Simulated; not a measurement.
# NaMoO2: structure and electronic properties, part 4 of 4

This session takes NaMoO2 and sets out to find the equilibrium cell, see whether it has a gap, which orbitals make up the states near it and how charge is shared and locate the band edges and the effective masses.

DFT r2SCAN, scalar-relativistic, plane waves, PAW. Earlier steps stand in the parts before.

**6. Variant: starting moments**

input.yaml reads:

```yaml
crystal:
  lattice:
    - [1.6172695877, 0.9337310318, 5.2351668248]
    - [-1.6172695877, 0.9337310318, 5.2351668248]
    - [0.0, -1.8674620636, 5.2351668249]
  atoms:
    - { symbol: Na, position: [0.5, 0.5, 0.5], spin: 3.0 }
    - { symbol: Mo, position: [0.0, 0.0, 0.0], spin: 1.93 }
    - { symbol: O, position: [0.2655187333, 0.2655187333, 0.2655187333], spin: 0.14 }
    - { symbol: O, position: [0.7344812667, 0.7344812667, 0.7344812667], spin: 0.14 }
basis:
  ecutwfc: 500
kpoints:
  mp_grid: { grid: [12, 12, 12] }
hamiltonian:
  xc: r2scan
scf:
  occupations: { method: gaussian, width: 0.02 }
output:
  forces: true
  eigenvalues: true
  stress: true
magnetization:
  spin_polarized: true
```

Run with:

```bash
$ dft run input.yaml --threads 1 --pin off --max-ram 2560MiB --backend cpu --events-out ev --progress --plain --runs-dir out
```

Log:

```text
Warning: where an SCF of this run starts from atoms to list the orders of its open shells, Na (site 0, from 0) starts with 1.00 μB on its 3s shell, in the place of the 3.00 μB that the deck gives it: its open shells can hold no more by Hund's first rule. To start from spheres of the given moment, type scf.initial_density.shell_occupations: []
Warning: RAYON_NUM_THREADS=1 ignored (pool sized by the plan → 1); use --threads N
basis.fft_grid_basis auto: the FFT boxes are laid along the combinations [[1, 0, -1], [0, 1, -1], [0, 0, 1]] of the cell's own vectors, 3.235, 3.235 and 5.558 Å long. The dense box has 24×24×45 points. Along the cell's own vectors, as sized, it would have 45×45×45, 3.52 times as many. Of the 12 symmetry operations that the crystal satisfies within crystal.symmetry.tolerance (time reversal apart; of a slab, those that keep its plane) the dense box along the cell's own vectors carries 12, and the one as laid loses 8 of those. basis.fft_grid_basis: typed keeps the cell's own vectors: state it where this run's energies or levels are differenced outside the engine with another run's, or held beside a run that keeps those vectors.
[... 11 set-up lines as earlier in the session ...]
Crystal: 4 atoms, lattice volume = 47.434 Å³
Basis set: ecut = 500 eV, 1207 PW (Γ), FFT grids on a1−a3, a2−a3, a3, exchange–correlation on 96×96×180 points (64 copies of the dense FFT grid, shifted against one another)
Bands: 25, of which v1, the nominal top of the filled ones, is band 18 counted from 1 (17 counted from 0)
[... 2 set-up lines as earlier in the session ...]
Magnetic group: BNS 166.97 (UNI 1327), of the structure as read, at distance tolerance 3.6e-5 Å
k-points: 189 of 1728
[... 11 set-up lines as earlier in the session ...]
Starting moments: Σ|m| = 5.21 μB on 4 of 4 sites
[... 2 set-up lines as earlier in the session ...]
SCF iter   1: F=—  HF=-7592.377235 eV  |F-HF|=—  |Δ(HF+E_count)|=         —  Δρ=5.57e-2 (↑5.57e-2 ↓4.98e-2)  dr2=7.43e0  dr2_τ=2.93e-2  dr2_m=1.53e-1  M=2.039 μB ∫|m|=2.041 μB  β_m=0.83  ethr=3.10e-3  ⟨swp⟩=5.8  Hψ=39713  notcnv=0
Mixer restart at iter 1: flushing history
preconditioner: auto → Kerker (q_TF=auto, 2.594 Å⁻¹)  [metal: Δε(μ)=0.002 eV  Ē_g=13.029 eV  σ=0.020 eV  W_gap=0.05  n_scr=16 (ndim 8)  ℏωp=23.4 eV  f_vac=0.000  D(μ)=7.35/eV (n_scr^D=116)]
spin=Collinear: Kerker preconditioning applied to the charge; magnetization (m = ρ↑ − ρ↓) channel mixes plain (no charge-response kernel on spin).
SCF iter   2: F=—  HF=-7592.962675 eV  |F-HF|=—  |Δ(HF+E_count)|=   5.85e-1  Δρ=3.59e-2 (↑3.46e-2 ↓3.59e-2)  dr2=4.15e0  dr2_τ=1.86e-2  dr2_m=3.70e-2  M=2.128 μB ∫|m|=2.130 μB  β_m=0.30  ethr=3.10e-3  ⟨swp⟩=2.2  Hψ=19522  notcnv=0  defer=588  κ⁻¹=1.0e0(r=1)
SCF iter   3: F=—  HF=-7594.294637 eV  |F-HF|=—  |Δ(HF+E_count)|=    1.33e0  Δρ=2.94e-2 (↑2.94e-2 ↓2.66e-2)  dr2=1.55e0  dr2_τ=5.92e-3  dr2_m=1.84e-1  M=2.507 μB ∫|m|=2.530 μB  β_m=0.30  ethr=3.10e-3  ⟨swp⟩=2.7  Hψ=18512  notcnv=0  defer=588  κ⁻¹=3.7e-2(r=2)
SCF iter   4: F=—  HF=-7594.693652 eV  |F-HF|=—  |Δ(HF+E_count)|=   3.99e-1  Δρ=2.61e-2 (↑2.61e-2 ↓2.34e-2)  dr2=4.53e-1  dr2_τ=5.39e-3  dr2_m=1.96e-1  M=2.930 μB ∫|m|=2.964 μB  β_m=1.00  ethr=3.10e-3  ⟨swp⟩=2.6  Hψ=16905  notcnv=0  defer=622  κ⁻¹=2.4e-2(r=3)
SCF iter   5: F=—  HF=-7594.962568 eV  |F-HF|=—  |Δ(HF+E_count)|=   2.69e-1  Δρ=1.02e-2 (↑1.02e-2 ↓8.51e-3)  dr2=9.93e-2  dr2_τ=3.32e-3  dr2_m=1.55e-2  M=3.000 μB ∫|m|=3.021 μB  β_m=1.00  ethr=1.30e-3  ⟨swp⟩=2.2  Hψ=16350  notcnv=0  defer=691  κ⁻¹=1.8e-2(r=4)
SCF iter   6: F=—  HF=-7595.056113 eV  |F-HF|=—  |Δ(HF+E_count)|=         —  Δρ=7.75e-3 (↑7.75e-3 ↓5.58e-3)  dr2=6.66e-2  dr2_τ=1.19e-3  dr2_m=4.24e-3  M=3.000 μB ∫|m|=3.022 μB  β_m=1.00  ethr=2.84e-4  ⟨swp⟩=2.0  Hψ=11738  notcnv=0  defer=691
Mixer restart at iter 6: flushing history
SCF iter   7: F=—  HF=-7595.094274 eV  |F-HF|=—  |Δ(HF+E_count)|=   3.82e-2  Δρ=5.32e-3 (↑5.32e-3 ↓4.48e-3)  dr2=4.75e-2  dr2_τ=5.95e-4  dr2_m=4.27e-4  M=3.000 μB ∫|m|=3.020 μB  β_m=1.00  ethr=1.90e-4  ⟨swp⟩=2.0  Hψ=11594  notcnv=0  defer=691  κ⁻¹=1.0e0(r=1)
SCF iter   8: F=—  HF=-7595.144804 eV  |F-HF|=—  |Δ(HF+E_count)|=   5.05e-2  Δρ=3.18e-3 (↑1.83e-3 ↓3.18e-3)  dr2=1.53e-2  dr2_τ=1.69e-4  dr2_m=7.32e-4  M=3.000 μB ∫|m|=3.018 μB  β_m=1.00  ethr=1.36e-4  ⟨swp⟩=2.6  Hψ=16523  notcnv=0  defer=691  κ⁻¹=3.3e-2(r=2)
SCF iter   9: F=—  HF=-7595.148441 eV  |F-HF|=—  |Δ(HF+E_count)|=   3.64e-3  Δρ=1.46e-3 (↑1.46e-3 ↓1.29e-3)  dr2=3.68e-3  dr2_τ=5.24e-5  dr2_m=1.77e-5  M=3.000 μB ∫|m|=3.018 μB  β_m=1.00  ethr=4.37e-5  ⟨swp⟩=2.1  Hψ=17495  notcnv=0  defer=691  κ⁻¹=5.8e-3(r=3)
SCF iter  10: F=—  HF=-7595.147489 eV  |F-HF|=—  |Δ(HF+E_count)|=   9.53e-4  Δρ=1.17e-3 (↑8.86e-4 ↓1.17e-3)  dr2=1.78e-3  dr2_τ=3.06e-5  dr2_m=3.75e-5  M=3.000 μB ∫|m|=3.019 μB  β_m=1.00  ethr=1.05e-5  ⟨swp⟩=2.0  Hψ=12296  notcnv=0  defer=690  κ⁻¹=3.2e-3(r=4)
SCF iter  11: F=—  HF=-7595.148812 eV  |F-HF|=—  |Δ(HF+E_count)|=   1.32e-3  Δρ=6.36e-4 (↑6.36e-4 ↓4.50e-4)  dr2=8.56e-4  dr2_τ=6.41e-6  dr2_m=9.85e-6  M=3.000 μB ∫|m|=3.019 μB  β_m=1.00  ethr=5.09e-6  ⟨swp⟩=2.0  Hψ=14955  notcnv=0  defer=690  κ⁻¹=1.3e-3(r=5)
SCF iter  12: F=—  HF=-7595.149245 eV  |F-HF|=—  |Δ(HF+E_count)|=   4.33e-4  Δρ=2.81e-4 (↑2.62e-4 ↓2.81e-4)  dr2=3.18e-4  dr2_τ=1.45e-6  dr2_m=4.24e-6  M=3.000 μB ∫|m|=3.019 μB  β_m=1.00  ethr=2.44e-6  ⟨swp⟩=2.4  Hψ=12606  notcnv=0  defer=690  κ⁻¹=7.2e-4(r=6)
SCF iter  13: F=—  HF=-7595.149282 eV  |F-HF|=—  |Δ(HF+E_count)|=   3.75e-5  Δρ=1.82e-4 (↑1.69e-4 ↓1.82e-4)  dr2=6.05e-5  dr2_τ=6.96e-7  dr2_m=9.11e-8  M=3.000 μB ∫|m|=3.019 μB  β_m=1.00  ethr=9.10e-7  ⟨swp⟩=2.0  Hψ=12610  notcnv=0  defer=688  κ⁻¹=1.5e-4(r=7)
SCF iter  14: F=—  HF=-7595.149258 eV  |F-HF|=—  |Δ(HF+E_count)|=   2.44e-5  Δρ=9.47e-5 (↑9.47e-5 ↓6.87e-5)  dr2=1.01e-5  dr2_τ=2.09e-7  dr2_m=5.25e-7  M=3.000 μB ∫|m|=3.019 μB  β_m=1.00  ethr=1.73e-7  ⟨swp⟩=2.1  Hψ=13456  notcnv=0  defer=688  κ⁻¹=6.7e-5(r=8)
SCF iter  15: F=—  HF=-7595.149259 eV  |F-HF|=—  |Δ(HF+E_count)|=   1.44e-6  Δρ=3.85e-5 (↑3.85e-5 ↓3.84e-5)  dr2=2.11e-6  dr2_τ=4.38e-8  dr2_m=1.34e-8  M=3.000 μB ∫|m|=3.019 μB  β_m=1.00  ethr=2.87e-8  ⟨swp⟩=2.1  Hψ=13164  notcnv=0  defer=687  κ⁻¹=1.3e-5(r=8)
SCF iter  16: F=—  HF=-7595.149261 eV  |F-HF|=—  |Δ(HF+E_count)|=   1.18e-6  Δρ=1.73e-5 (↑1.73e-5 ↓1.66e-5)  dr2=4.51e-7  dr2_τ=7.90e-9  dr2_m=7.76e-9  M=3.000 μB ∫|m|=3.019 μB  β_m=1.00  ethr=6.04e-9  ⟨swp⟩=2.1  Hψ=14458  notcnv=0  defer=687  κ⁻¹=1.4e-5(r=8)
SCF iter  17: F=—  HF=-7595.149261 eV  |F-HF|=—  |Δ(HF+E_count)|=   2.56e-7  Δρ=8.91e-6 (↑8.91e-6 ↓8.43e-6)  dr2=6.83e-8  dr2_τ=1.81e-9  dr2_m=4.94e-10  M=3.000 μB ∫|m|=3.019 μB  β_m=1.00  ethr=1.29e-9  ⟨swp⟩=2.0  Hψ=15112  notcnv=0  defer=687  κ⁻¹=1.8e-5(r=8)
SCF iter  18: F=-7595.149261 eV  HF=-7595.149261 eV  |F-HF|=4.10e-8  |Δ(HF+E_count)|=   1.27e-7  Δρ=6.54e-6 (↑6.08e-6 ↓6.54e-6)  dr2=3.21e-8  dr2_τ=1.11e-9  dr2_m=2.74e-9  M=3.000 μB ∫|m|=3.019 μB  ethr=1.95e-10  ⟨swp⟩=8.3  Hψ=41139  notcnv=0
SCF 1 converged in 18 iterations: F = -7595.149261 eV  dr2 = 3.21e-8
this state was not tested for a lower state beside it, because the mixer in use, unlike msr1, does not test its closes by its own steps (another_mixer; see scf.mixing.algorithm and scf.lower_state_search)
SCF converged after 18 iterations
Magnetization: 3.0000 μB (19.0000 up, 16.0000 down)
Absolute magnetization: 3.0191 μB (∫|ρ↑−ρ↓|, with the PAW one-centre terms)
Spin contamination: 0.0073 ħ² per cell (⟨S²⟩ above its minimum at these occupations)
Per-site moments (μB) at R_I (Å): [(-2.559898141305472e-5, 1.00176680844604), (1.7567066299028748, 0.8868051714757949), (0.1285937415519333, 0.8868051714757949), (0.12859374155193307, 0.8868051714757949)]
Free energy (F): -7595.149261 eV
Harris-Foulkes:  -7595.149261 eV  (|F-HF|=4.10e-8)
Internal energy: -7595.149261 eV  (E = F + TS)
E sigma→0 (E₀):  -7595.149261 eV
Fermi energy:    12.013799 eV
--- Per-component energies (eV) ---
  E_band       = -345.346978
  E_kinetic    = 915.879092
  E_local      = -2803.269843  (includes V_loc(G=0)·N_el)
  E_nonlocal   = 356.637821
  E_hartree    = 973.074848
  E_xc         = -363.049234
  E_vxc        = -523.239637  (∫ρ·V_xc dr)
  E_paw        = -3806.138586  (= ΣΔE_a)
  E_vpaw       = -272.624894  (= ΣTr[D̂ρ^β])
  E_aug_tail   = 0.001922  (compensation charges beyond the density's cutoff)
  E_vtau       = 35.114054  (kinetic-family band-sum trace: ∫τ·v_τ [+ j·A + Jᵃ·Aᵃ] dr)
  E_ewald      = -2867.973926
  E_core_change = -0.311353  (= ΣΔE_core)
  E_smearing   = -0.000000  (= −TS)
  E_closure    = 0.000000  (closes the sum)
  Σ components = -7595.149261   (vs F -7595.149261, Δ=0.00e0)
--- Forces (eV/Å), atoms counted from 1 ---
  atom   1  Na    -0.00000000     0.00000000     0.00000000
  atom   2  Mo     0.00000000     0.00000000     0.00000000
  atom   3  O      0.00000000    -0.00000000    -0.00156680
  atom   4  O      0.00000000     0.00000000     0.00156680
  max |Σ_I F_I| component: 4.63e-18 eV/Å
--- Stress (GPa, compression-positive) ---
       -0.025884      -0.000000       0.000000
        0.000000      -0.025884       0.000000
        0.000000       0.000000       0.009458
  P = ⅓ Tr σ = -0.0141 GPa (-0.141 kbar)
--- Band table (eV; the first three rows and the last of 378) ---
  k-point 0 ↑: bands = ["-52.4535", "-42.9027", "-26.0605", "-25.8163", "-25.8163", "-13.3873", "-13.2847", "-13.2847", "-9.4595", "-8.2174", "3.9570", "4.8727", "4.8727", "7.6898", "7.8008", "7.8008", "10.0733", "10.0733", "11.4580", "13.6034", "15.4839", "15.4839", "17.4210", "20.3138", "24.8681"]
  k-point 1 ↑: bands = ["-52.4512", "-42.9021", "-26.0550", "-25.8427", "-25.8217", "-13.3841", "-13.2951", "-13.2865", "-9.3925", "-8.2569", "4.0686", "4.8597", "4.9424", "7.4038", "7.6390", "7.7316", "10.1811", "10.2529", "11.4858", "13.8731", "15.2325", "15.4692", "17.8379", "20.3715", "24.7023"]
  k-point 2 ↑: bands = ["-52.4449", "-42.9006", "-26.0403", "-25.9140", "-25.8362", "-13.3751", "-13.3230", "-13.2914", "-9.2141", "-8.3579", "4.3472", "4.8822", "5.1256", "6.5771", "7.3106", "7.7924", "10.3187", "10.6298", "11.5132", "14.2465", "15.2380", "15.4468", "18.5790", "20.5684", "24.2015"]
  k-point 188 ↓: bands = ["-50.4237", "-42.9051", "-23.6428", "-23.5324", "-23.5324", "-13.4066", "-13.2857", "-13.2857", "-9.0352", "-8.1170", "5.4179", "5.4179", "5.5163", "6.8316", "7.9351", "7.9351", "13.3258", "13.3258", "14.1581", "16.2241", "16.5705", "16.5705", "17.1418", "20.2309", "26.2459"]
```

Wall time 1.8 min (1 thread of Arm Neoverse V1, shared host); peak memory 0.76 GiB.

```csv
run,ending,energy change,pressure (GPa),gap (eV),abs. moment (μB),force (eV/Å),cycles,time
step 5,converged,0,0.0,1.00,3.02,0.00,-,3 min
variant,converged,0.0 meV/atom,0.0,1.00,3.02,0.00,18,1.8 min
```

The changed input (spin start) leaves the energy the same to the digits printed.

**7. Band edges anywhere in the zone**

input.yaml reads:

```yaml
crystal:
  lattice:
    - [1.6172695877, 0.9337310319, 5.2351668248]
    - [-1.6172695877, 0.9337310319, 5.2351668248]
    - [0.0, -1.8674620635, 5.2351668249]
  atoms:
    - { symbol: Na, position: [0.5, 0.5, 0.5] }
    - { symbol: Mo, position: [0.0, 0.0, 0.0], spin: 1.93 }
    - { symbol: O, position: [0.2655187333, 0.2655187333, 0.2655187333], spin: 0.14 }
    - { symbol: O, position: [0.7344812667, 0.7344812667, 0.7344812667], spin: 0.14 }
basis:
  ecutwfc: 500
kpoints:
  mp_grid: { grid: [12, 12, 12] }
  band_path: { path: [VBM, CBM], npoints: 2 }
hamiltonian:
  xc: r2scan
scf:
  occupations: { method: gaussian, width: 0.02 }
output:
  forces: false
  stress: false
  eigenvalues: true
  populations: true
magnetization:
  spin_polarized: true
checkpoint:
  read: start.run
  write: ck
  compress: false
  write_wavefunctions: false
  write_every: 100000
```

Run with:

```bash
$ dft run input.yaml --threads 1 --pin off --max-ram 2560MiB --backend cpu --events-out ev --progress --plain --runs-dir out
```

Log, shortened:

```text
[...]
SCF converged after 2 iterations
Magnetization: 3.0000 μB (19.0000 up, 16.0000 down)
Absolute magnetization: 3.0191 μB (∫|ρ↑−ρ↓|, with the PAW one-centre terms)
Spin contamination: 0.0073 ħ² per cell (⟨S²⟩ above its minimum at these occupations)
Per-site moments (μB) at R_I (Å): [(-2.489250180851551e-5, 1.0017668084460396), (1.7567099673072197, 0.8868051714757951), (0.1285902433071629, 0.8868051714757951), (0.12859024330716295, 0.8868051714757951)]
Free energy (F): -7595.149261 eV
[...]
E sigma→0 (E₀):  -7595.149261 eV
Fermi energy:    12.013775 eV
[...]
--- Band table (eV; the first three rows and the last of 378) ---
[... band rows left out ...]
[...]
--- Löwdin populations: 4 sites ---
  site symbol       q [e]    m [muB]
     0     Na      8.2488     0.0063
     1     Mo     12.8695     2.7258
     2      O      6.8712     0.1261
     3      O      6.8712     0.1261
  spilling = 0.003979 (of n_electrons = 35.000000)
```

Wall time 56 s (1 thread of Arm Neoverse V1, shared host); peak memory 0.67 GiB.

**8. Levels beside the edges**

input.yaml: that of step 7 with these lines changed.

```diff
@@ -14,3 +14,2 @@
   mp_grid: { grid: [12, 12, 12] }
-  band_path: { path: [VBM, CBM], npoints: 2 }
 hamiltonian:
@@ -24,2 +23,35 @@
   populations: true
+  eigenstates:
+    kpoints:
+      - [-0.010417, -0.010417, 0.166667]
+      - [-0.005269071, -0.015564929, 0.166667]
+      - [-0.015564929, -0.005269071, 0.166667]
+      - [-0.007444842, -0.007444842, 0.160722684]
+      - [-0.013389158, -0.013389158, 0.172611316]
+      - [0.006247054, 0.006247054, 0.183331054]
+      - [-0.027081054, -0.027081054, 0.150002946]
+      - [-0.004675231, -0.011955502, 0.162463734]
+      - [-0.016158769, -0.008878498, 0.170870266]
+      - [0.005006401, -0.00227387, 0.178450265]
+      - [-0.025840401, -0.01856013, 0.154883735]
+      - [0.003467898, 0.003467898, 0.174246999]
+      - [-0.024301898, -0.024301898, 0.159087001]
+      - [0.00389213, -0.002052186, 0.172856043]
+      - [-0.02472613, -0.018781814, 0.160477957]
+      - [0.0, 0.5, 0.5]
+      - [0.005147929, 0.494852071, 0.5]
+      - [-0.005147929, 0.505147929, 0.5]
+      - [0.002972158, 0.502972158, 0.494055684]
+      - [-0.002972158, 0.497027842, 0.505944316]
+      - [0.016664054, 0.516664054, 0.516664054]
+      - [-0.016664054, 0.483335946, 0.483335946]
+      - [0.005741769, 0.498461498, 0.495796734]
+      - [-0.005741769, 0.501538502, 0.504203266]
+      - [0.015423401, 0.50814313, 0.511783265]
+      - [-0.015423401, 0.49185687, 0.488216735]
+      - [0.013884898, 0.513884898, 0.507579999]
+      - [-0.013884898, 0.486115102, 0.492420001]
+      - [0.01430913, 0.508364814, 0.506189043]
+      - [-0.01430913, 0.491635186, 0.493810957]
+    e_range: [-2.500125, 2.500125]
 magnetization:
```

Run with:

```bash
$ dft run input.yaml --threads 1 --pin off --max-ram 2560MiB --backend cpu --events-out ev --progress --plain --runs-dir out
```

Log:

```text
[... 40 lines left out ...]
SCF 1 converged in 2 iterations: F = -7595.149261 eV  dr2 = 7.98e-10
this state was not tested for a lower state beside it, because the mixer in use, unlike msr1, does not test its closes by its own steps (another_mixer; see scf.mixing.algorithm and scf.lower_state_search)
NSCF: frozen V_eff on 30 k-points
SCF converged after 2 iterations
Magnetization: 3.0000 μB (19.0000 up, 16.0000 down)
Absolute magnetization: 3.0191 μB (∫|ρ↑−ρ↓|, with the PAW one-centre terms)
Spin contamination: 0.0073 ħ² per cell (⟨S²⟩ above its minimum at these occupations)
Per-site moments (μB) at R_I (Å): [(-2.489250180851551e-5, 1.0017668084460396), (1.7567099673072197, 0.8868051714757951), (0.1285902433071629, 0.8868051714757951), (0.12859024330716295, 0.8868051714757951)]
Free energy (F): -7595.149261 eV
Harris-Foulkes:  -7595.149261 eV  (|F-HF|=5.98e-10)
Internal energy: -7595.149261 eV  (E = F + TS)
E sigma→0 (E₀):  -7595.149261 eV
Fermi energy:    12.013775 eV
--- Per-component energies (eV) ---
  E_band       = -345.349287
  E_kinetic    = 915.879942
  E_local      = -2803.271996  (includes V_loc(G=0)·N_el)
  E_nonlocal   = 356.638272
  E_hartree    = 973.076118
  E_xc         = -363.049393
  E_vxc        = -523.239910  (∫ρ·V_xc dr)
  E_paw        = -3806.138847  (= ΣΔE_a)
  E_vpaw       = -272.623736  (= ΣTr[D̂ρ^β])
  E_aug_tail   = 0.001922  (compensation charges beyond the density's cutoff)
  E_vtau       = 35.114094  (kinetic-family band-sum trace: ∫τ·v_τ [+ j·A + Jᵃ·Aᵃ] dr)
  E_ewald      = -2867.973926
  E_core_change = -0.311353  (= ΣΔE_core)
  E_smearing   = -0.000000  (= −TS)
  E_closure    = 0.000000  (closes the sum)
  Σ components = -7595.149261   (vs F -7595.149261, Δ=0.00e0)
--- Band table (eV; the first three rows and the last of 378) ---
  k-point 0 ↑: bands = ["-52.4535", "-42.9029", "-26.0606", "-25.8164", "-25.8164", "-13.3874", "-13.2849", "-13.2849", "-9.4597", "-8.2176", "3.9570", "4.8727", "4.8727", "7.6898", "7.8008", "7.8008", "10.0733", "10.0733", "11.4580", "13.6033", "15.4839", "15.4839", "17.4209"]
  k-point 1 ↑: bands = ["-52.4512", "-42.9023", "-26.0551", "-25.8427", "-25.8217", "-13.3842", "-13.2953", "-13.2867", "-9.3927", "-8.2572", "4.0686", "4.8597", "4.9424", "7.4038", "7.6390", "7.7316", "10.1811", "10.2529", "11.4858", "13.8729", "15.2325", "15.4692", "17.8378"]
  k-point 2 ↑: bands = ["-52.4449", "-42.9007", "-26.0403", "-25.9140", "-25.8363", "-13.3753", "-13.3231", "-13.2916", "-9.2144", "-8.3581", "4.3472", "4.8822", "5.1256", "6.5771", "7.3106", "7.7924", "10.3187", "10.6298", "11.5132", "14.2464", "15.2379", "15.4468", "18.5789"]
  k-point 188 ↓: bands = ["-50.4238", "-42.9053", "-23.6429", "-23.5324", "-23.5324", "-13.4067", "-13.2859", "-13.2859", "-9.0351", "-8.1170", "5.4178", "5.4178", "5.5163", "6.8316", "7.9351", "7.9351", "13.3257", "13.3257", "14.1580", "16.2241", "16.5704", "16.5704", "17.1418"]
--- Löwdin populations: 4 sites ---
  site symbol       q [e]    m [muB]
     0     Na      8.2488     0.0063
     1     Mo     12.8695     2.7258
     2      O      6.8712     0.1261
     3      O      6.8712     0.1261
  spilling = 0.003979 (of n_electrons = 35.000000)
```

Run time: 42 s. Hardware: 1 thread of Arm Neoverse V1, shared host; peak memory 0.67 GiB.

The search puts the valence top at k = (-0.010, -0.010, 0.167) and the conduction bottom at (0.000, 0.500, 0.500), 1.00 eV apart.

Effective masses from the curvature, by central differences over 0.02 1/Å, in electron masses along Cartesian directions (n/a: flat, of the wrong sign, or not an extremum):

```csv
carrier,band,x,y,z,[110],[101],[011],[111]
hole,19 up,n/a,5.29,4.30,9.77,8.09,3.38,4.95
electron,17 dn,1.22,0.87,1.34,1.42,1.74,1.21,2.02
```

**9. What came out**

The summary covers parts 1 to 4.

| quantity | value |
| --- | --- |
| relaxed cell (conventional) | a = 3.235 Å, b = 3.235 Å, c = 15.706 Å, α = 90.00°, β = 90.00°, γ = 120.00° |
| space group (0.01 Å) | R-3m (No. 166) |
| volume | 11.86 Å³/atom |
| formation energy (elements from runs with the same settings, not shown) | -1.74 eV/atom |
| total moment | 3.00 μB/cell |
| gap | 1.00 eV, indirect on the path |
| Bader charges | Na +0.87, Mo +1.80, O -1.34 e |
| gap over the zone | 1.00 eV, indirect |
| valence top, conduction bottom (fractional k) | (-0.010, -0.010, 0.167), (0.000, 0.500, 0.500) |
| hole masses | 3.38 to 9.77 m0 along the directions sampled, bands without a fitted extremum left out |
| electron masses | 0.87 to 2.02 m0 along the directions sampled |
| step 4, run with ecutwfc 33.1 Ry, xc_grid 2, occupations.method fermi_dirac, occupations.width 0.2 (against step 3) | +4.2 meV/atom; the gap on the mesh goes from 1.00 to 0.96 eV |
| step 6, run with starting moments (against step 5) | 0.0 meV/atom |

Relaxation left the volume within 0.5 % of the start. It has a gap of 1.00 eV, with the valence top between L and Γ and the conduction bottom at F on the path. Of the projected weight, the top eV of the valence band is Mo 4d (78 %), and the lowest eV of the conduction band Mo 4d (87 %). By Bader's charges (1.8 e at most) the bonding is polar. The two spin channels have gaps of 2.09 and 4.35 eV. The curvatures give 0.87 to 2.02 m0 for electrons and 3.38 to 9.77 m0 for holes. These cover the sampled directions only, and leave out those where a band is flat or has no extremum. Other magnetic orders or occupations could lie lower; they were not searched in full.
